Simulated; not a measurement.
# TiSi2: stress in a strained cell

TiSi2 is deformed so: zz strain of -2 %. What stress and forces result, by LAPW, PAW and all-electron datasets made for the crystal?

Program: an electronic-structure code. Level of theory: DFT PBEsol, scalar-relativistic. These are calculated values, not measurements.

## Step 1: The system as given

The structure is orthorhombic, space group Fddd (No. 70). Conventional cell: a = 4.773 Å, b = 8.236 Å, c = 8.523 Å, α = 90.00°, β = 90.00°, γ = 90.00°. Ti (site symmetry 222) has 10 Si at 2.54 to 2.75 Å as nearest neighbours. Around Si (site symmetry 2) lie 5 Ti at 2.54 to 2.75 Å and 5 Si at 2.54 to 2.75 Å.

Structure file:

```xyz
6
Lattice="0.0000 4.1180 4.2615 2.3865 0.0000 4.2615 2.3865 4.1180 0.0000" Properties=species:S:1:pos:R:3 pbc="T T T"
Ti    3.5797    6.1770    6.3922
Ti    2.3865    4.1180    4.2615
Si    1.1932    0.6836    2.1307
Si    1.1932    3.4344    2.1307
Si    2.3865    1.3754    4.2615
Si    2.3865    6.8606    4.2615
```

Atoms are numbered in the order of the input: Ti1, Ti2, Si3, Si4, Si5, Si6.

## Step 2: The deformed structure

Space group Fddd before, Fddd after.

## Step 3: LAPW, all electrons

The input, input.yaml:

```yaml
crystal:
  lattice:
    - [0.0, 4.118, 4.17627]
    - [2.3865, 0.0, 4.17627]
    - [2.3865, 4.118, 0.0]
  atoms:
    - { symbol: Ti, position: [0.75, 0.75, 0.75] }
    - { symbol: Ti, position: [0.5, 0.5, 0.5] }
    - { symbol: Si, position: [0.083, 0.417, 0.083] }
    - { symbol: Si, position: [0.417, 0.083, 0.417] }
    - { symbol: Si, position: [0.167, 0.833, 0.167] }
    - { symbol: Si, position: [0.833, 0.167, 0.833] }
kpoints:
  mp_grid: { grid: [8, 8, 8] }
  band_path:
    path:
      - [0.0, 0.0, 0.0]
      - [0.5, 0.0, 0.5]
      - [1.0, 0.5, 0.5]
      - [0.5, 0.5, 0.0]
      - [0.0, 0.0, 0.0]
      - [0.0, 0.4156001937, 0.4156001937]
      - [1.0, 0.5843998063, 0.5843998063]
      - [1.0, 0.5, 0.5]
      - [0.5, 0.0, 0.5]
    npoints: 5
scf:
  occupations: { method: fermi_dirac, width: 0.08 }
hamiltonian:
  xc: pbesol
  pseudopotentials: { kind: all_electron, lapw: { basis_error: 0.0005 } }
output:
  forces: true
  stress: true
  eigenvalues: true
```

On the command line:

```console
$ dft run input.yaml --threads 2 --pin off --max-ram 8192MiB --backend cpu --events-out ev --progress --plain --runs-dir out
```

What it wrote, cut to the lines that bear on the results:

```text
LAPW: plane waves up to 8.411 Å⁻¹, error target 5.0e-4 eV per atom; small_component_spin mean_spin; Si in spheres of 1.136 Å, 12 of its electrons in bands, Dirac shells []; Ti in spheres of 1.365 Å, 12 of its electrons in bands, Dirac shells []
[...]
Pseudopotentials: kind: all_electron
Pseudopotential: Ti, LAPW, valence charge 12, Koelling and Harmon's equation, gaussian nucleus
Pseudopotential: Si, LAPW, valence charge 12, Koelling and Harmon's equation, gaussian nucleus
Functional definition: PBEsol
[...]
Crystal: 6 atoms, lattice volume = 82.085 Å³
Basis set: ecut = 269.56793075866653 eV, 807 PW (Γ), FFT grids on a1−a2, a2, a3, exchange–correlation at level 2
Bands: 44, of which v1, the nominal top of the filled ones, is band 36 counted from 1 (35 counted from 0)
Symmetry: 8 space group operations
Space group: Fddd (ITA 70), of the structure as read, at distance tolerance 4.3e-5 Å
k-points: 95 of 512
[...]
SCF iter   1: F=—  HF=-77931.525733 eV  |F-HF|=—  |Δ(HF+E_count)|=         —  Δρ=2.91e-2  dr2=8.75e-1  ethr=1.21e-3  ⟨swp⟩=2.0  Hψ=28515  notcnv=0
[...]
the basis was enlarged: its passes take 766.7 KiB over the memory plan, 2 of 2 planned eigensolver slots
[...]
SCF iter   8: F=-77931.005353 eV  HF=-77931.005353 eV  |F-HF|=6.41e-8  |Δ(HF+E_count)|=   2.61e-7  Δρ=8.02e-6  dr2=4.94e-8  ethr=1.28e-9  ⟨swp⟩=2.5  Hψ=11812  notcnv=0
[...]
NSCF: frozen V_eff on 41 k-points
SCF converged after 8 iterations
Free energy (F): -77931.005353 eV
[...]
E sigma→0 (E₀):  -77930.984243 eV
Entropy (-TS):   -0.042221 eV (-7.037 meV/atom)
Fermi energy:    14.230459 eV
[...]
--- Forces (eV/Å), atoms counted from 1 ---
  atom   1  Ti    -0.00000000     0.00000000     0.00000000
  atom   2  Ti     0.00000000     0.00000000     0.00000000
  atom   3  Si     0.00000000     0.14876063    -0.00000000
  atom   4  Si     0.00000000    -0.14876063     0.00000000
  atom   5  Si     0.00000000    -0.14876063     0.00000000
  atom   6  Si    -0.00000000     0.14876063     0.00000000
[...]
--- Stress (GPa, compression-positive) ---
        0.554274       0.000000       0.000000
        0.000000      -1.644699       0.000000
        0.000000       0.000000       7.257122
  P = ⅓ Tr σ = 2.0556 GPa (20.556 kbar)
--- Band table (eV; the first three rows and the last of 95) ---
[...]
```

Wall time 41 s (2 threads of Arm Neoverse V2, shared host); peak memory 0.89 GiB.

In short: pressure 2.06 GPa; no gap; largest force 0.149 eV/Å.

## Step 4: PAW with frozen cores

The input, input.yaml:

```yaml
crystal:
  lattice:
    - [0.0, 4.118, 4.17627]
    - [2.3865, 0.0, 4.17627]
    - [2.3865, 4.118, 0.0]
  atoms:
    - { symbol: Ti, position: [0.75, 0.75, 0.75] }
    - { symbol: Ti, position: [0.5, 0.5, 0.5] }
    - { symbol: Si, position: [0.083, 0.417, 0.083] }
    - { symbol: Si, position: [0.417, 0.083, 0.417] }
    - { symbol: Si, position: [0.167, 0.833, 0.167] }
    - { symbol: Si, position: [0.833, 0.167, 0.833] }
kpoints:
  mp_grid: { grid: [8, 8, 8] }
scf:
  occupations: { method: fermi_dirac, width: 0.08 }
hamiltonian:
  xc: pbesol
  pseudopotentials: { kind: paw }
output:
  forces: true
  stress: true
  eigenvalues: true
  efg: { contact_densities: true }
```

On the command line:

```console
$ dft run input.yaml --threads 2 --pin off --max-ram 8192MiB --backend cpu --events-out ev --progress --plain --runs-dir out
```

What it wrote:

```text
Engine: dft
Pseudopotentials: kind: paw
Pseudopotential: Ti, paw, valence charge 12, recommended cutoff 420 eV (normal)
Pseudopotential: Si, paw, valence charge 4, recommended cutoff 420 eV (normal)
[... 1 set-up line as earlier in the session ...]
  exchange = pbesol_x
  correlation = pbesol_c
Crystal: 6 atoms, lattice volume = 82.085 Å³
Basis set: ecut = 420 eV, 1571 PW (Γ), exchange–correlation on 80×72×64 points (8 copies of the dense FFT grid, shifted against one another)
Bands: 26, of which v1, the nominal top of the filled ones, is band 20 counted from 1 (19 counted from 0)
[... 2 set-up lines as earlier in the session ...]
k-points: 95 of 512
Non-local potential: Ti, projectors of the file, l = 0: 3, l = 1: 2, l = 2: 3, l = 3: 1
Non-local potential: Si, projectors of the file, l = 0: 2, l = 1: 2, l = 2: 2
PAW form: soft (Blöchl's): semilocal exchange-correlation on the pseudo side does not see the compensation charge
PAW frozen core: Ti, regenerated for the run's functional, and the local potential with it (the file was generated under x = pbe(κ = 0.804, μ = 0.2195149727645171), c = pbe(β = 0.06672455060314922))
PAW frozen core: Si, regenerated for the run's functional, and the local potential with it (the file was generated under x = pbe(κ = 0.804, μ = 0.2195149727645171), c = pbe(β = 0.06672455060314922))
PAW one-centre angular grid: Ti, 590 points (default); XC on 64 Gauss nodes
PAW one-centre angular grid: Si, 110 points (default); XC on 64 Gauss nodes
Initial density: superposition of atomic densities (neutral atoms: chi_scale 0, normalization atom), corrected by the library's trained network
Initial wavefunctions: pseudopotential atomic-orbital guess
Functional: x = pbesol(κ = 0.804, μ = 0.12345679012345678), c = pbesol(β = 0.046)
SCF iter   1: F=—  HF=-7437.779691 eV  |F-HF|=—  |Δ(HF+E_count)|=         —  Δρ=4.11e-3  dr2=1.89e-2  ethr=1.77e-3  ⟨swp⟩=6.2  Hψ=12403  notcnv=0  defer=3
preconditioner: auto → Kerker (q_TF=auto, 2.420 Å⁻¹)  [metal: Δε(μ)=0.010 eV  Ē_g=6.508 eV  σ=0.080 eV  W_gap=0.03  n_scr=16 (ndim 8)  ℏωp=20.1 eV  f_vac=0.000  D(μ)=2.02/eV (n_scr^D=12)]
SCF iter   2: F=—  HF=-7437.776499 eV  |F-HF|=—  |Δ(HF+E_count)|=   3.19e-3  Δρ=2.44e-3  dr2=6.59e-3  ethr=4.73e-5  ⟨swp⟩=1.0  Hψ=3234  notcnv=0
SCF iter   3: F=—  HF=-7437.774916 eV  |F-HF|=—  |Δ(HF+E_count)|=   1.58e-3  Δρ=2.29e-4  dr2=4.87e-5  ethr=1.65e-5  ⟨swp⟩=2.1  Hψ=3489  notcnv=0
SCF iter   4: F=—  HF=-7437.774905 eV  |F-HF|=—  |Δ(HF+E_count)|=   1.14e-5  Δρ=9.09e-5  dr2=7.77e-6  ethr=1.22e-7  ⟨swp⟩=2.1  Hψ=3790  notcnv=0
SCF iter   5: F=—  HF=-7437.774903 eV  |F-HF|=—  |Δ(HF+E_count)|=   1.48e-6  Δρ=2.31e-5  dr2=2.83e-7  ethr=1.94e-8  ⟨swp⟩=2.9  Hψ=4402  notcnv=0
SCF iter   6: F=-7437.774903 eV  HF=-7437.774903 eV  |F-HF|=6.85e-9  |Δ(HF+E_count)|=   2.28e-8  Δρ=3.71e-6  dr2=1.09e-8  ethr=2.50e-10  ⟨swp⟩=5.6  Hψ=9838  notcnv=0
SCF 1 converged in 6 iterations: F = -7437.774903 eV  dr2 = 1.09e-8
SCF converged after 6 iterations
Free energy (F): -7437.774903 eV
Harris-Foulkes:  -7437.774903 eV  (|F-HF|=6.85e-9)
Internal energy: -7437.732669 eV  (E = F + TS)
E sigma→0 (E₀):  -7437.753786 eV
Entropy (-TS):   -0.042234 eV (-7.039 meV/atom)
Fermi energy:    12.848949 eV
--- Per-component energies (eV) ---
  E_band       = -201.530671
  E_kinetic    = 723.193958
  E_local      = -2012.306998  (includes V_loc(G=0)·N_el)
  E_nonlocal   = 120.543507
  E_hartree    = 881.097203
  E_xc         = -422.027523
  E_vxc        = -443.364371  (∫ρ·V_xc dr)
  E_paw        = -4041.030988  (= ΣΔE_a)
  E_vpaw       = -351.787728  (= ΣTr[D̂ρ^β])
  E_aug_tail   = 0.000227  (compensation charges beyond the density's cutoff)
  E_ewald      = -2687.607065
  E_core_change = 0.405011  (= ΣΔE_core)
  E_smearing   = -0.042234  (= −TS)
  E_closure    = 0.000000  (closes the sum)
  Σ components = -7437.774903   (vs F -7437.774903, Δ=0.00e0)
--- Forces (eV/Å), atoms counted from 1 ---
  atom   1  Ti     0.00000000     0.00000000     0.00000000
  atom   2  Ti    -0.00000000     0.00000000     0.00000000
  atom   3  Si     0.00000000     0.14882314     0.00000000
  atom   4  Si     0.00000000    -0.14882314     0.00000000
  atom   5  Si     0.00000000    -0.14882314     0.00000000
  atom   6  Si     0.00000000     0.14882314     0.00000000
  max |Σ_I F_I| component: 0.00e0 eV/Å
--- Stress (GPa, compression-positive) ---
        0.545738       0.000000       0.000000
        0.000000      -1.649413       0.000000
        0.000000       0.000000       7.279627
  P = ⅓ Tr σ = 2.0587 GPa (20.587 kbar)
--- PAW observables at the nuclei: V_zz in 10²¹ V/m², potentials from the cell's mean, atoms counted from 1 ---
  atom   1  Ti V_zz =    -1.790912   η = 0.8541   by run symmetry: allowed
            electrostatic potential = -2532.125087 V   contact ρ = 56635.962822 e/Å³
  atom   2  Ti V_zz =    -1.790912   η = 0.8541   by run symmetry: allowed
            electrostatic potential = -2532.125087 V   contact ρ = 56635.962822 e/Å³
  atom   3  Si V_zz =    -3.751255   η = 0.1555   by run symmetry: allowed
            electrostatic potential = -1365.023239 V   contact ρ = 12763.442642 e/Å³
  atom   4  Si V_zz =    -3.751255   η = 0.1555   by run symmetry: allowed
            electrostatic potential = -1365.023239 V   contact ρ = 12763.442642 e/Å³
  atom   5  Si V_zz =    -3.751255   η = 0.1555   by run symmetry: allowed
            electrostatic potential = -1365.023239 V   contact ρ = 12763.442642 e/Å³
  atom   6  Si V_zz =    -3.751255   η = 0.1555   by run symmetry: allowed
            electrostatic potential = -1365.023239 V   contact ρ = 12763.442642 e/Å³
--- Band table (eV; the first three rows and the last of 95) ---
  k-point 0: bands = ["-43.0390", "-43.0056", "-19.5487", "-19.5421", "-19.4643", "-19.4470", "-19.4110", "-19.4094", "0.1694", "6.1085", "7.0444", "7.4681", "7.9811", "8.9866", "9.0167", "10.3908", "10.6486", "10.8231", "11.0635", "11.2810", "11.8957", "14.9859", "16.0423", "16.3154", "16.4102", "16.4377"]
  k-point 1: bands = ["-43.0380", "-43.0065", "-19.5490", "-19.5409", "-19.4678", "-19.4467", "-19.4122", "-19.4086", "0.3373", "5.8885", "6.4168", "7.2864", "8.2576", "9.0639", "9.3773", "10.1860", "10.5908", "10.8020", "11.3560", "11.6347", "11.8769", "14.8118", "15.9323", "16.0261", "16.2793", "16.4557"]
  k-point 2: bands = ["-43.0353", "-43.0091", "-19.5526", "-19.5347", "-19.4781", "-19.4446", "-19.4162", "-19.4055", "0.8253", "5.2799", "5.4717", "7.2093", "8.0767", "8.8920", "9.8130", "10.1039", "11.0438", "11.3910", "11.6076", "11.7810", "12.5006", "14.3493", "15.5955", "15.7101", "15.8913", "15.9534"]
  k-point 94: bands = ["-43.0221", "-43.0221", "-19.5172", "-19.5172", "-19.4853", "-19.4853", "-19.4160", "-19.4160", "2.1887", "2.1887", "7.8018", "7.8018", "7.8646", "7.8646", "9.8759", "9.8759", "11.1888", "11.1888", "11.7859", "11.7859", "13.8545", "13.8545", "16.1503", "16.1503", "16.3999", "16.3999"]
```

Wall time 5.3 s (2 threads of Arm Neoverse V2, shared host); peak memory 0.49 GiB.

This run gives: pressure 2.06 GPa; no gap; largest force 0.149 eV/Å; Vzz Ti1 -1.79 (η = 0.85), Si3 -3.75 (η = 0.16) (10²¹ V/m²).

[end of part 1 of 2]
